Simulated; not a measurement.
# In2O3: freezing in a mode

This session takes In2O3 and sets out to freeze in mode 13 at growing amplitude.

Program: an electronic-structure code. Level of theory: DFT r2SCAN, scalar-relativistic, plane waves, PAW. These are calculated values, not measurements.

1 further run of the same task is left out (set aside as unsound or not needed). Runs told in other sessions of the task aren't counted.

**1. The system as given**

Symmetry: R-3c, No. 167, trigonal system. The conventional cell has a = 5.508 Å, b = 5.508 Å, c = 14.560 Å, α = 90.00°, β = 90.00°, γ = 120.00°. In (site symmetry 3) has 6 O at 2.13 to 2.26 Å in its first shell of neighbours. O (site symmetry 2) has 4 In at 2.13 to 2.26 Å in its first shell of neighbours.

Structure file:

```
In O
1.0
     2.75394    1.58999    4.85342
    -2.75394    1.58999    4.85342
     0.00000   -3.17997    4.85342
In O
4 6
Direct
  0.35707 0.35707 0.35707
  0.14293 0.14293 0.14293
  0.64293 0.64293 0.64293
  0.85707 0.85707 0.85707
  0.54657 0.95343 0.25000
  0.25000 0.54657 0.95343
  0.95343 0.25000 0.54657
  0.45343 0.04657 0.75000
  0.75000 0.45343 0.04657
  0.04657 0.75000 0.45343
```

This cell was relaxed beforehand with the same method: volume 12.75 Å³/atom, gap on the mesh 1.80 eV.

**2. Zero of energy**

Reference values: F = -25861.4693 eV; pressure 0.01 GPa; largest force 0.002 eV/Å; gap on the mesh 1.80 eV. It was computed beforehand with the settings of the runs below.

**3. Next: freezing in a mode**

Mode 13 of the phonon run on this cell, counted from the lowest, is frozen in: each atom moves by x times its row below, so x is the largest displacement.

```
atom      ux      uy      uz
 In1   0.000   0.000  -0.189
 In2   0.000   0.000  -0.189
 In3   0.000   0.000  -0.189
 In4   0.000   0.000  -0.189
  O5   0.000   0.427   0.904
  O6  -0.369  -0.213   0.904
  O7   0.369  -0.213   0.904
  O8   0.000   0.427   0.904
  O9  -0.369  -0.213   0.904
 O10   0.369  -0.213   0.904
```

**4. Point x = -0.200 Å**

input.yaml reads:

```yaml
crystal:
  lattice:
    - [2.7539365881, 1.5899860304, 4.8534198897]
    - [-2.7539365881, 1.5899860304, 4.8534198897]
    - [0.0, -3.1799720609, 4.8534198897]
  atoms:
    - { symbol: In, position: [0.3596671365, 0.3596671365, 0.3596671365] }
    - { symbol: In, position: [0.1455263249, 0.1455263249, 0.1455263249] }
    - { symbol: In, position: [0.6455263249, 0.6455263249, 0.6455263249] }
    - { symbol: In, position: [0.8596671365, 0.8596671365, 0.8596671365] }
    - { symbol: O, position: [0.5252079207, 0.9320598397, 0.2554609817] }
    - { symbol: O, position: [0.2554609817, 0.5252079207, 0.9320598397] }
    - { symbol: O, position: [0.9320598397, 0.2554609817, 0.5252079207] }
    - { symbol: O, position: [0.4320598397, 0.0252079207, 0.7554609817] }
    - { symbol: O, position: [0.7554609817, 0.4320598397, 0.0252079207] }
    - { symbol: O, position: [0.0252079207, 0.7554609817, 0.4320598397] }
basis:
  ecutwfc: 500
kpoints:
  mp_grid: { grid: [6, 6, 6] }
hamiltonian:
  xc: r2scan
scf:
  occupations: { method: gaussian, width: 0.05 }
output:
  forces: true
  stress: true
  eigenvalues: true
```

Started as:

```sh
> dft run input.yaml --threads 2 --pin off --max-ram 5120MiB --backend cpu --events-out ev --progress --plain --runs-dir out
```

Standard output, cut to the lines that bear on the results:

```text
Warning: RAYON_NUM_THREADS=2 ignored (pool sized by the plan → 2); use --threads N
[...]
Pseudopotentials: kind: paw
Pseudopotential: In, paw, valence charge 13, recommended cutoff 500 eV (meta_gga), In.paw
Pseudopotential: O, paw, valence charge 6, recommended cutoff 500 eV (meta_gga), O.paw
Functional definition: r2SCAN
[...]
Crystal: 10 atoms, lattice volume = 127.511 Å³
Basis set: ecut = 500 eV, 3227 PW (Γ), exchange–correlation on 180×180×180 points (64 copies of the dense FFT grid, shifted against one another)
Bands: 54, of which v1, the nominal top of the filled ones, is band 44 counted from 1 (43 counted from 0)
Symmetry: 6 space group operations
Space group: R3c (ITA 161), of the structure as read, at distance tolerance 5.0e-5 Å
k-points: 32 of 216 (time reversal used)
[...]
SCF iter   1: F=—  HF=-25860.744980 eV  |F-HF|=—  |Δ(HF+E_count)|=         —  Δρ=1.18e-2  dr2=1.29e-1  dr2_τ=3.43e-1  ethr=1.77e-3  ⟨swp⟩=6.1  Hψ=7077  notcnv=0  defer=17
[...]
SCF iter   7: F=-25860.892348 eV  HF=-25860.892348 eV  |F-HF|=1.01e-8  |Δ(HF+E_count)|=   6.13e-8  Δρ=4.28e-6  dr2=1.99e-8  dr2_τ=1.63e-9  ethr=1.14e-10  ⟨swp⟩=10.8  Hψ=7279  notcnv=0
[...]
SCF converged after 7 iterations
Free energy (F): -25860.892348 eV
[...]
E sigma→0 (E₀):  -25860.892348 eV
Fermi energy:    9.385046 eV
[...]
--- Forces (eV/Å), atoms counted from 1 ---
  atom   1  In    -0.00000000     0.00000000    -0.54293814
  atom   2  In    -0.00000000     0.00000000    -1.74098148
  atom   3  In    -0.00000000     0.00000000    -1.74098148
  atom   4  In    -0.00000000     0.00000000    -0.54293814
  atom   5  O      0.53034961     0.34394854     0.76129467
  atom   6  O     -0.56304298     0.28732196     0.76129467
  atom   7  O      0.03269337    -0.63127050     0.76129467
  atom   8  O     -0.53034961     0.34394854     0.76129467
[...]
--- Stress (GPa, compression-positive) ---
        1.405686       0.000000       0.000000
        0.000000       1.405686      -0.000000
        0.000000      -0.000000       2.102128
  P = ⅓ Tr σ = 1.6378 GPa (16.378 kbar)
--- Band table (eV; the first three rows and the last of 32) ---
[...]
```

Run time: 9.6 s. Hardware: 2 threads of Intel Xeon 6975P-C (Granite Rapids), shared host; peak memory 0.86 GiB.

**5. At x = 0.150 Å**

input.yaml reads:

```yaml
crystal:
  lattice:
    - [2.7539365881, 1.5899860304, 4.8534198897]
    - [-2.7539365881, 1.5899860304, 4.8534198897]
    - [0.0, -3.1799720609, 4.8534198897]
  atoms:
    - { symbol: In, position: [0.3551228578, 0.3551228578, 0.3551228578] }
    - { symbol: In, position: [0.1409820462, 0.1409820462, 0.1409820462] }
    - { symbol: In, position: [0.6409820462, 0.6409820462, 0.6409820462] }
    - { symbol: In, position: [0.8551228578, 0.8551228578, 0.8551228578] }
    - { symbol: O, position: [0.5625986303, 0.9694505493, 0.2459042638] }
    - { symbol: O, position: [0.2459042638, 0.5625986303, 0.9694505493] }
    - { symbol: O, position: [0.9694505493, 0.2459042638, 0.5625986303] }
    - { symbol: O, position: [0.4694505493, 0.0625986303, 0.7459042638] }
    - { symbol: O, position: [0.7459042638, 0.4694505493, 0.0625986303] }
    - { symbol: O, position: [0.0625986303, 0.7459042638, 0.4694505493] }
basis:
  ecutwfc: 500
kpoints:
  mp_grid: { grid: [6, 6, 6] }
hamiltonian:
  xc: r2scan
scf:
  occupations: { method: gaussian, width: 0.05 }
output:
  forces: true
  stress: true
  eigenvalues: true
```

Started as:

```sh
> dft run input.yaml --threads 2 --pin off --max-ram 5120MiB --backend cpu --events-out ev --progress --plain --runs-dir out
```

Standard output, cut to the lines that bear on the results:

```text
[...]
SCF converged after 7 iterations
Free energy (F): -25861.147447 eV
[...]
E sigma→0 (E₀):  -25861.147447 eV
Fermi energy:    9.362529 eV
[...]
--- Forces (eV/Å), atoms counted from 1 ---
  atom   1  In     0.00000000    -0.00000000     1.18068029
  atom   2  In     0.00000000    -0.00000000     0.50071134
  atom   3  In     0.00000000    -0.00000000     0.50071134
  atom   4  In     0.00000000    -0.00000000     1.18068029
  atom   5  O      0.29851699    -0.25850335    -0.56045788
  atom   6  O      0.07461197     0.38777498    -0.56045788
  atom   7  O     -0.37312896    -0.12927163    -0.56045788
  atom   8  O     -0.29851699    -0.25850335    -0.56045788
[...]
--- Stress (GPa, compression-positive) ---
        0.771135       0.000000       0.000000
        0.000000       0.771135      -0.000000
        0.000000      -0.000000       1.220021
  P = ⅓ Tr σ = 0.9208 GPa (9.208 kbar)
--- Band table (eV; the first three rows and the last of 32) ---
[...]
```

It took 9.9 s on 2 threads of Intel Xeon 6975P-C (Granite Rapids), shared host; peak memory 0.86 GiB.

**6. At x = -0.100 Å**

input.yaml reads:

```yaml
crystal:
  lattice:
    - [2.7539365881, 1.5899860304, 4.8534198897]
    - [-2.7539365881, 1.5899860304, 4.8534198897]
    - [0.0, -3.1799720609, 4.8534198897]
  atoms:
    - { symbol: In, position: [0.3583687712, 0.3583687712, 0.3583687712] }
    - { symbol: In, position: [0.1442279596, 0.1442279596, 0.1442279596] }
    - { symbol: In, position: [0.6442279596, 0.6442279596, 0.6442279596] }
    - { symbol: In, position: [0.8583687712, 0.8583687712, 0.8583687712] }
    - { symbol: O, position: [0.5358909806, 0.9427428996, 0.2527304908] }
    - { symbol: O, position: [0.2527304908, 0.5358909806, 0.9427428996] }
    - { symbol: O, position: [0.9427428996, 0.2527304908, 0.5358909806] }
    - { symbol: O, position: [0.4427428996, 0.0358909806, 0.7527304908] }
    - { symbol: O, position: [0.7527304908, 0.4427428996, 0.0358909806] }
    - { symbol: O, position: [0.0358909806, 0.7527304908, 0.4427428996] }
basis:
  ecutwfc: 500
kpoints:
  mp_grid: { grid: [6, 6, 6] }
hamiltonian:
  xc: r2scan
scf:
  occupations: { method: gaussian, width: 0.05 }
output:
  forces: true
  stress: true
  eigenvalues: true
```

Started as:

```sh
> dft run input.yaml --threads 2 --pin off --max-ram 5120MiB --backend cpu --events-out ev --progress --plain --runs-dir out
```

Standard output, cut to the lines that bear on the results:

```text
Warning: RAYON_NUM_THREADS=2 ignored (pool sized by the plan → 2); use --threads N
[...]
[... 4 set-up lines as earlier in the session ...]
[...]
Crystal: 10 atoms, lattice volume = 127.511 Å³
Basis set: ecut = 500 eV, 3227 PW (Γ), exchange–correlation on 180×180×180 points (64 copies of the dense FFT grid, shifted against one another)
Bands: 54, of which v1, the nominal top of the filled ones, is band 44 counted from 1 (43 counted from 0)
[... 2 set-up lines as earlier in the session ...]
k-points: 32 of 216 (time reversal used)
[...]
SCF converged after 7 iterations
Free energy (F): -25861.327158 eV
[...]
E sigma→0 (E₀):  -25861.327158 eV
Fermi energy:    9.340849 eV
[...]
--- Forces (eV/Å), atoms counted from 1 ---
  atom   1  In    -0.00000000     0.00000000    -0.40104747
  atom   2  In    -0.00000000     0.00000000    -0.70397966
  atom   3  In    -0.00000000     0.00000000    -0.70397966
  atom   4  In    -0.00000000     0.00000000    -0.40104747
  atom   5  O      0.13334325     0.17236333     0.36834109
  atom   6  O     -0.21594265     0.02929698     0.36834109
  atom   7  O      0.08259939    -0.20166031     0.36834109
  atom   8  O     -0.13334325     0.17236333     0.36834109
[...]
--- Stress (GPa, compression-positive) ---
        0.339374       0.000000      -0.000000
        0.000000       0.339374      -0.000000
       -0.000000      -0.000000       0.562506
  P = ⅓ Tr σ = 0.4138 GPa (4.138 kbar)
--- Band table (eV; the first three rows and the last of 32) ---
[...]
```

It took 9.8 s on 2 threads of Intel Xeon 6975P-C (Granite Rapids), shared host; peak memory 0.87 GiB.

**7. Point x = 0.050 Å**

input.yaml reads:

```yaml
crystal:
  lattice:
    - [2.7539365881, 1.5899860304, 4.8534198897]
    - [-2.7539365881, 1.5899860304, 4.8534198897]
    - [0.0, -3.1799720609, 4.8534198897]
  atoms:
    - { symbol: In, position: [0.3564212231, 0.3564212231, 0.3564212231] }
    - { symbol: In, position: [0.1422804115, 0.1422804115, 0.1422804115] }
    - { symbol: In, position: [0.6422804115, 0.6422804115, 0.6422804115] }
    - { symbol: In, position: [0.8564212231, 0.8564212231, 0.8564212231] }
    - { symbol: O, position: [0.5519155704, 0.9587674894, 0.2486347546] }
    - { symbol: O, position: [0.2486347546, 0.5519155704, 0.9587674894] }
    - { symbol: O, position: [0.9587674894, 0.2486347546, 0.5519155704] }
    - { symbol: O, position: [0.4587674894, 0.0519155704, 0.7486347546] }
    - { symbol: O, position: [0.7486347546, 0.4587674894, 0.0519155704] }
    - { symbol: O, position: [0.0519155704, 0.7486347546, 0.4587674894] }
basis:
  ecutwfc: 500
kpoints:
  mp_grid: { grid: [6, 6, 6] }
hamiltonian:
  xc: r2scan
scf:
  occupations: { method: gaussian, width: 0.05 }
output:
  forces: true
  stress: true
  eigenvalues: true
  write_density: true
  write_potential: true
  elf: true
  volumetric_format: npy
```

Started as:

```sh
> dft run input.yaml --threads 2 --pin off --max-ram 5120MiB --backend cpu --events-out ev --progress --plain --runs-dir out
```

Standard output:

```text
Warning: RAYON_NUM_THREADS=2 ignored (pool sized by the plan → 2); use --threads N
Engine: dft, x86_64-unknown-linux-gnu
[... 4 set-up lines as earlier in the session ...]
  parameter k0 = 0.174
  parameter k1 = 0.065
  parameter a1 = 4.9479
  exchange = r2scan_x(k0 = k0, k1 = k1, a1 = a1)
  correlation = r2scan_c
Crystal: 10 atoms, lattice volume = 127.511 Å³
Basis set: ecut = 500 eV, 3227 PW (Γ), exchange–correlation on 180×180×180 points (64 copies of the dense FFT grid, shifted against one another)
Bands: 54, of which v1, the nominal top of the filled ones, is band 44 counted from 1 (43 counted from 0)
[... 2 set-up lines as earlier in the session ...]
k-points: 32 of 216 (time reversal used)
Non-local potential: In, projectors of the file, l = 0: 2, l = 1: 2, l = 2: 2, l = 3: 2
Non-local potential: O, projectors of the file, l = 0: 2, l = 1: 2, l = 2: 1
PAW form: soft (Blöchl's): semilocal exchange-correlation on the pseudo side does not see the compensation charge
PAW frozen core: In, regenerated for the run's functional (the file was generated under x = pbe(κ = 0.804, μ = 0.2195149727645171), c = pbe(β = 0.06672455060314922))
PAW frozen core: O, regenerated for the run's functional (the file was generated under x = pbe(κ = 0.804, μ = 0.2195149727645171), c = pbe(β = 0.06672455060314922))
PAW one-centre angular grid: In, 590 points (default); XC on 289 of its mesh's 2783 points in the sphere
PAW one-centre angular grid: O, 302 points (default); XC on 160 Gauss nodes
Initial density: superposition of atomic densities (neutral atoms: chi_scale 0, normalization atom), corrected by the library's trained network
Initial wavefunctions: pseudopotential atomic-orbital guess
Functional: x = r2scan, c = r2scan; τ floored in thin density (d = 2e-4 eV/Å³)
SCF iter   1: F=—  HF=-25861.284964 eV  |F-HF|=—  |Δ(HF+E_count)|=         —  Δρ=1.17e-2  dr2=1.25e-1  dr2_τ=3.36e-1  ethr=1.77e-3  ⟨swp⟩=6.2  Hψ=7027  notcnv=0  defer=20
preconditioner: auto → Resta (q_TF=auto, 2.565 Å⁻¹)  ε∞=4.2  [insulator: Δε(μ)=1.852 eV  Ē_g=17.372 eV  σ=0.050 eV  W_gap=1.00  n_scr=32 (ndim 8)  ℏωp=30.8 eV  f_vac=0.021  D(μ)=0.00/eV (n_scr^D=0)  ε∞_Penn≈4.2]
SCF iter   2: F=—  HF=-25861.436243 eV  |F-HF|=—  |Δ(HF+E_count)|=   1.51e-1  Δρ=6.36e-3  dr2=3.05e-2  dr2_τ=2.03e-3  ethr=1.42e-4  ⟨swp⟩=2.5  Hψ=3605  notcnv=0  defer=150
SCF iter   3: F=—  HF=-25861.433576 eV  |F-HF|=—  |Δ(HF+E_count)|=   2.67e-3  Δρ=9.47e-4  dr2=6.05e-4  dr2_τ=1.02e-4  ethr=3.46e-5  ⟨swp⟩=2.4  Hψ=2786  notcnv=0  defer=150
SCF iter   4: F=—  HF=-25861.433823 eV  |F-HF|=—  |Δ(HF+E_count)|=   2.47e-4  Δρ=1.78e-4  dr2=3.83e-5  dr2_τ=2.70e-6  ethr=6.87e-7  ⟨swp⟩=2.1  Hψ=2999  notcnv=0  defer=150
SCF iter   5: F=—  HF=-25861.433922 eV  |F-HF|=—  |Δ(HF+E_count)|=   9.93e-5  Δρ=9.45e-5  dr2=1.06e-5  dr2_τ=1.04e-6  ethr=4.35e-8  ⟨swp⟩=2.0  Hψ=2986  notcnv=0  defer=150
SCF iter   6: F=—  HF=-25861.433920 eV  |F-HF|=—  |Δ(HF+E_count)|=   2.48e-6  Δρ=1.70e-5  dr2=2.82e-7  dr2_τ=3.83e-8  ethr=1.20e-8  ⟨swp⟩=2.0  Hψ=2540  notcnv=0  defer=150
SCF iter   7: F=-25861.433920 eV  HF=-25861.433920 eV  |F-HF|=1.33e-9  |Δ(HF+E_count)|=   1.89e-7  Δρ=4.32e-6  dr2=2.83e-8  dr2_τ=1.66e-9  ethr=1.14e-10  ⟨swp⟩=14.3  Hψ=13024  notcnv=0
SCF 1 converged in 7 iterations: F = -25861.433920 eV  dr2 = 2.83e-8
SCF converged after 7 iterations
Free energy (F): -25861.433920 eV
Harris-Foulkes:  -25861.433920 eV  (|F-HF|=1.33e-9)
Internal energy: -25861.433920 eV  (E = F + TS)
E sigma→0 (E₀):  -25861.433920 eV
Fermi energy:    9.335553 eV
--- Per-component energies (eV) ---
  E_band       = -32.190999
  E_kinetic    = 2039.847458
  E_local      = -5921.572890  (includes V_loc(G=0)·N_el)
  E_nonlocal   = 1775.167673
  E_hartree    = 2285.282596
  E_xc         = -1236.979565
  E_vxc        = -1049.821094  (∫ρ·V_xc dr)
  E_paw        = -17725.766332  (= ΣΔE_a)
  E_vpaw       = -1514.579090  (= ΣTr[D̂ρ^β])
  E_aug_tail   = 0.006067  (compensation charges beyond the density's cutoff)
  E_vtau       = 68.190130  (kinetic-family band-sum trace: ∫τ·v_τ [+ j·A + Jᵃ·Aᵃ] dr)
  E_ewald      = -7081.089464
  E_core_change = 3.670538  (= ΣΔE_core)
  E_smearing   = -0.000000  (= −TS)
  E_closure    = -0.000000  (closes the sum)
  Σ components = -25861.433920   (vs F -25861.433920, Δ=0.00e0)
--- Forces (eV/Å), atoms counted from 1 ---
  atom   1  In     0.00000000    -0.00000000     0.31074576
  atom   2  In     0.00000000    -0.00000000     0.23681545
  atom   3  In     0.00000000    -0.00000000     0.23681545
  atom   4  In     0.00000000    -0.00000000     0.31074576
  atom   5  O      0.03444123    -0.08614120    -0.18251723
  atom   6  O      0.05737985     0.07289758    -0.18251723
  atom   7  O     -0.09182108     0.01324362    -0.18251723
  atom   8  O     -0.03444123    -0.08614120    -0.18251723
  atom   9  O      0.09182108     0.01324362    -0.18251723
  atom  10  O     -0.05737985     0.07289758    -0.18251723
  max |Σ_I F_I| component: 1.91e-5 eV/Å
--- Stress (GPa, compression-positive) ---
        0.089214       0.000000       0.000000
        0.000000       0.089214      -0.000000
        0.000000      -0.000000       0.157175
  P = ⅓ Tr σ = 0.1119 GPa (1.119 kbar)
--- Band table (eV; the first three rows and the last of 32) ---
  k-point 0: bands = ["-10.0565", "-9.2023", "-9.2023", "-9.0016", "-9.0016", "-8.9257", "-4.2429", "-4.2429", "-4.1071", "-4.0874", "-4.0874", "-3.9665", "-3.9665", "-3.9655", "-3.8725", "-3.8725", "-3.8262", "-3.8262", "-3.7389", "-3.6956", "-3.6890", "-3.6890", "-3.4699", "-3.4699", "-2.7453", "-2.7453", "2.8695", "3.2797", "4.4444", "4.4444", "5.1536", "5.5636", "5.7836", "5.7836", "5.9690", "7.6899", "7.6899", "7.9549", "8.0357", "8.0357", "8.1784", "8.1784", "8.4160", "8.4160", "10.2342", "14.5708", "15.4004", "16.3968", "18.4567", "18.4567", "18.5351", "18.6488", "19.0953", "19.0953"]
  k-point 1: bands = ["-9.9835", "-9.1942", "-9.1881", "-9.0696", "-9.0173", "-8.9467", "-4.2288", "-4.2145", "-4.1255", "-4.0929", "-4.0699", "-3.9825", "-3.9515", "-3.9444", "-3.9070", "-3.8916", "-3.8193", "-3.8137", "-3.7168", "-3.7007", "-3.6970", "-3.6531", "-3.4878", "-3.4484", "-2.8572", "-2.7858", "2.9804", "3.2669", "4.1437", "4.8127", "4.9542", "5.6176", "5.9965", "6.1973", "6.4022", "6.9790", "7.5607", "7.5914", "7.9419", "7.9432", "8.1673", "8.2483", "8.2588", "8.3890", "11.0607", "14.8586", "15.2548", "16.1255", "17.4114", "17.9213", "18.7785", "18.8448", "19.5744", "19.6734"]
  k-point 2: bands = ["-9.7853", "-9.2608", "-9.1617", "-9.1467", "-9.0590", "-9.0046", "-4.2078", "-4.1718", "-4.1197", "-4.0880", "-4.0411", "-4.0027", "-3.9718", "-3.9508", "-3.9189", "-3.8950", "-3.8124", "-3.7910", "-3.7554", "-3.7016", "-3.6968", "-3.5783", "-3.4453", "-3.3937", "-3.0846", "-2.9243", "3.2300", "3.4972", "3.7180", "4.8558", "5.3639", "5.8350", "5.9548", "6.4222", "6.7906", "6.8996", "7.1837", "7.2710", "7.7837", "7.8183", "7.8522", "7.9172", "8.2984", "8.4322", "12.5036", "14.9757", "15.0098", "15.4531", "17.0031", "17.5358", "18.5146", "19.1511", "19.3702", "19.5005"]
  k-point 31: bands = ["-9.5239", "-9.5239", "-9.1040", "-9.1040", "-9.1040", "-9.1040", "-4.1435", "-4.1435", "-4.1294", "-4.1294", "-4.1294", "-4.1294", "-3.9584", "-3.9584", "-3.9584", "-3.9584", "-3.7200", "-3.7200", "-3.7200", "-3.7200", "-3.6244", "-3.6244", "-3.1866", "-3.1866", "-3.1866", "-3.1866", "3.5454", "3.5454", "4.8994", "4.8994", "5.5482", "5.5482", "5.5482", "5.5482", "6.4729", "6.4729", "7.3484", "7.3484", "7.3484", "7.3484", "8.2462", "8.2462", "8.2462", "8.2462", "13.3694", "13.3694", "16.3183", "16.3183", "17.4015", "17.4015", "18.9525", "18.9525", "18.9525", "18.9525"]
```

It took 12 s on 2 threads of Intel Xeon 6975P-C (Granite Rapids), shared host; peak memory 0.86 GiB.

Axes a, b and c in the maps are those of this run's conventional cell (a, b, c = 5.508, 5.508, 14.560 Å).

Density in a lattice plane of the grid's cell (edges 5.51 and 14.56 Å, at 0.000 of the third edge), which holds In and O.

Ten even steps from '0' (0.02 e/Å³) to '9' (12.10 e/Å³):
```
0000001100
2000004300
9300000003
0000000000
0026100000
0001000000
9300000003
2000003300
0000001200
0000000000
0001100000
2003400000
9300000003
0000000000
0000001620
0000000100
9300000003
2003300000
0002100000
0000000000
```
Columns run along the first of these edges and rows up along the second, over one cell in 10 and 20 even steps from the bottom left corner. Atoms in the plane (fractional): In at (1.00, 0.64), In at (1.00, 0.86), In at (1.00, 0.36), In at (0.00, 0.14), O at (0.29, 0.75), O at (0.70, 0.25).

ELF in the same plane.

Ten even steps from ' ' (0.00) to '@' (0.81):
```
..        **@@@@##..
..::..  ..@@%%%%**::
  ....    ::##**....
::..**@@##..      ..
  ==@@--@@++        
::..##@@%%..      ::
  ......  ..**++....
..::..  ..%%@@@@**::
..        **@@@@%%..
      ....  ::--..  
....##@@@@**        
..::**%%%%@@..  ..::
  ....**##::    ....
::..      ..##@@**..
          ++@@--@@==
::::      ..%%@@##..
  ....++**..  ......
..::**@@@@%%..  ..::
....%%@@@@**        
    ..--::  ....    
```
Columns run along the first of these edges and rows up along the second, over one cell in 10 and 20 even steps from the bottom left corner. Atoms in the plane (fractional): In at (1.00, 0.64), In at (1.00, 0.86), In at (1.00, 0.36), In at (0.00, 0.14), O at (0.29, 0.75), O at (0.70, 0.25).

Both are smooth fields of the valence electrons: close to the nuclei they are not physical.

Maxima of ELF outside the ion cores: 0.84 in the shell around O, 0.7 Å from O.

(Continued in part 2 of 2.)
